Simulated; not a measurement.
## Molecular dynamics of RbGaH2

input.yaml

```yaml
accuracy: low
crystal:
  lattice:
    - [-7.4536, -4.4838, 0.0]
    - [7.4536, -4.4838, 0.0]
    - [0.0, 0.0, 9.5466]
  atoms:
    - { symbol: Rb, position: [0.21693861, 0.53720245, 0.16759118] }
    - { symbol: Rb, position: [0.03012984, 0.16327903, 0.65014235] }
    - { symbol: Rb, position: [0.91424726, 0.76537587, 0.34951822] }
    - { symbol: Rb, position: [0.87030848, 0.46752901, 0.84540192] }
    - { symbol: Ga, position: [0.17591562, 0.61892028, 0.51233151] }
    - { symbol: Ga, position: [0.08896642, 0.17100839, 0.03731732] }
    - { symbol: Ga, position: [0.90997729, 0.87793345, 0.96048193] }
    - { symbol: Ga, position: [0.85390493, 0.38519114, 0.46495009] }
    - { symbol: H, position: [0.30040708, 0.51387253, 0.45585406] }
    - { symbol: H, position: [1.01096302, 0.29693754, 0.98289565] }
    - { symbol: H, position: [0.03360473, 0.78402549, 0.02436407] }
    - { symbol: H, position: [0.73150678, 0.49066177, 0.51444206] }
    - { symbol: H, position: [0.05829033, 0.1687789, 0.21398503] }
    - { symbol: H, position: [0.2222942, 0.56284514, 0.67701338] }
    - { symbol: H, position: [0.8204184, 0.42786661, 0.28572537] }
    - { symbol: H, position: [0.95997195, 0.85434469, 0.80455259] }
    - { symbol: Rb, position: [0.66930331, 0.0509288, 0.19624728] }
    - { symbol: Rb, position: [0.55962898, 0.66354474, 0.67065994] }
    - { symbol: Rb, position: [0.40765552, 0.29785488, 0.29477193] }
    - { symbol: Rb, position: [0.33647587, 0.94302423, 0.83341647] }
    - { symbol: Ga, position: [0.63619797, 0.08659339, 0.54266887] }
    - { symbol: Ga, position: [0.60004968, 0.68452311, 0.02350668] }
    - { symbol: Ga, position: [0.40840884, 0.36987793, 0.96367703] }
    - { symbol: Ga, position: [0.32114522, 0.94179279, 0.48525386] }
    - { symbol: H, position: [0.71260629, 0.9493519, 0.49394482] }
    - { symbol: H, position: [0.46706209, 0.76050706, 0.98286682] }
    - { symbol: H, position: [0.51047735, 0.25371192, 0.02381864] }
    - { symbol: H, position: [0.19618412, 0.01709056, 0.5363064] }
    - { symbol: H, position: [0.60969717, 0.69740651, 0.19408438] }
    - { symbol: H, position: [0.63750922, 0.0366162, 0.72379176] }
    - { symbol: H, position: [0.30519047, 0.93350237, 0.31170269] }
    - { symbol: H, position: [0.40220442, 0.29020705, 0.79633619] }
basis:
  ecutwfc: 420.0
kpoints:
  mp_grid: { grid: [2, 2, 1] }
hamiltonian:
  xc: pbe
scf:
  occupations: { method: fermi_dirac, width: 0.05 }
  lower_state_search: "off"
md:
  timestep: 0.5
  n_steps: 260
  ensemble: nve
  temperature: 800.0
  initial_velocities: maxwell_boltzmann
  seed: 717133
```

Run as:

```bash
$ dft run input.yaml --threads 2 --pin off --max-ram 5120MiB --backend cpu --events-out ev --progress --plain --runs-dir out
```

It goes on from the last frame of an earlier run, with new velocities.

Output, in part (step lines):

```
md step     0: t =     0.00 fs  T =   800.0 K  F+E_penalty+E_count = -56661.58985609 eV  E_kin = 3.205648 eV  conserved = -56658.38420812 eV  (9 SCF iters)
md step     1: t =     0.50 fs  T =   793.2 K  F+E_penalty+E_count = -56661.56241000 eV  E_kin = 3.178412 eV  conserved = -56658.38399765 eV  (8 SCF iters)
md step     2: t =     1.00 fs  T =   782.3 K  F+E_penalty+E_count = -56661.51834476 eV  E_kin = 3.134646 eV  conserved = -56658.38369917 eV  (8 SCF iters)
md step     3: t =     1.50 fs  T =   768.4 K  F+E_penalty+E_count = -56661.46218529 eV  E_kin = 3.078836 eV  conserved = -56658.38334917 eV  (7 SCF iters)
md step     4: t =     2.00 fs  T =   752.7 K  F+E_penalty+E_count = -56661.39928815 eV  E_kin = 3.016298 eV  conserved = -56658.38299021 eV  (7 SCF iters)
md step     5: t =     2.50 fs  T =   736.8 K  F+E_penalty+E_count = -56661.33518006 eV  E_kin = 2.952516 eV  conserved = -56658.38266438 eV  (4 SCF iters)
md step     6: t =     3.00 fs  T =   721.9 K  F+E_penalty+E_count = -56661.27490858 eV  E_kin = 2.892503 eV  conserved = -56658.38240575 eV  (3 SCF iters)
md step     7: t =     3.50 fs  T =   708.8 K  F+E_penalty+E_count = -56661.22251704 eV  E_kin = 2.840284 eV  conserved = -56658.38223287 eV  (3 SCF iters)
[... lines left out ...]
```

The steps, from the saved trajectory:

```csv
time (fs),T (K),potential energy less start (eV),conserved less start (meV/atom)
0.0,800,0.000,0.00
4.0,698,0.409,0.06
8.0,705,0.383,0.04
12.0,700,0.401,0.02
16.0,551,0.998,0.06
20.0,513,1.152,0.03
24.0,460,1.366,0.06
28.0,484,1.268,0.04
32.0,532,1.074,0.04
36.0,552,0.997,0.03
40.0,529,1.087,0.04
44.0,489,1.249,0.05
48.0,475,1.306,0.05
52.0,510,1.163,0.04
56.0,523,1.112,0.05
60.0,547,1.013,0.04
64.0,563,0.952,0.05
68.0,616,0.737,0.04
72.0,628,0.689,0.06
76.0,702,0.392,0.04
80.0,732,0.275,0.02
84.0,693,0.430,0.06
88.0,740,0.241,0.03
92.0,723,0.310,0.04
96.0,694,0.427,0.07
100.0,759,0.164,0.00
104.0,671,0.518,0.06
108.0,652,0.593,0.05
112.0,708,0.370,0.03
116.0,674,0.504,0.04
120.0,637,0.654,0.06
124.0,658,0.569,0.01
128.0,545,1.026,0.08
```

All steps were run. The conserved energy stayed within 0.08 meV per atom of its start (net change 0.059 meV per atom), so the integration is sound. A run of 0.13 ps of so small a system gives no equilibrium averages. Limits of this set-up: coarse k mesh, low accuracy level.

Mean squared displacements from the first frame to the last, about the centre of mass: Rb 0.17 Å², Ga 0.13 Å², H 0.23 Å².

Last frame:

```xyz
32
Lattice="-7.4536 -4.4838 0.0000 7.4536 -4.4838 0.0000 0.0000 0.0000 9.5466" Properties=species:S:1:pos:R:3
Rb 3.096 -3.432 1.620
Rb 0.845 -0.859 6.202
Rb -0.975 -7.628 3.205
Rb -2.839 -5.948 8.098
Ga 3.242 -3.217 5.061
Ga 0.658 -1.156 0.267
Ga -0.564 -7.835 9.290
Ga -3.548 -5.361 4.595
H 1.450 -3.111 5.002
H -5.320 -5.460 9.304
H 5.451 -3.356 0.273
H -1.905 -5.232 4.960
H 0.842 -1.359 1.805
H 2.801 -3.225 6.819
H -2.817 -5.498 3.095
H -0.826 -7.580 7.623
Rb -4.654 -3.150 1.832
Rb 0.844 -5.382 6.574
Rb -0.938 -3.802 2.987
Rb 4.840 -6.119 7.943
Ga -4.307 -3.252 4.956
Ga 0.557 -5.498 0.288
Ga -0.380 -3.503 9.106
Ga 4.080 -5.503 4.282
H 1.523 -7.405 4.713
H 2.057 -5.986 9.431
H -2.106 -3.657 -0.123
H -1.731 -0.818 4.983
H 0.764 -5.747 1.870
H -4.575 -3.727 6.736
H 4.491 -5.695 2.620
H -0.532 -3.494 7.528
```

Run time: 30 min on 2 threads of Arm Neoverse V1 (shared host), peak memory 1.4 GiB.
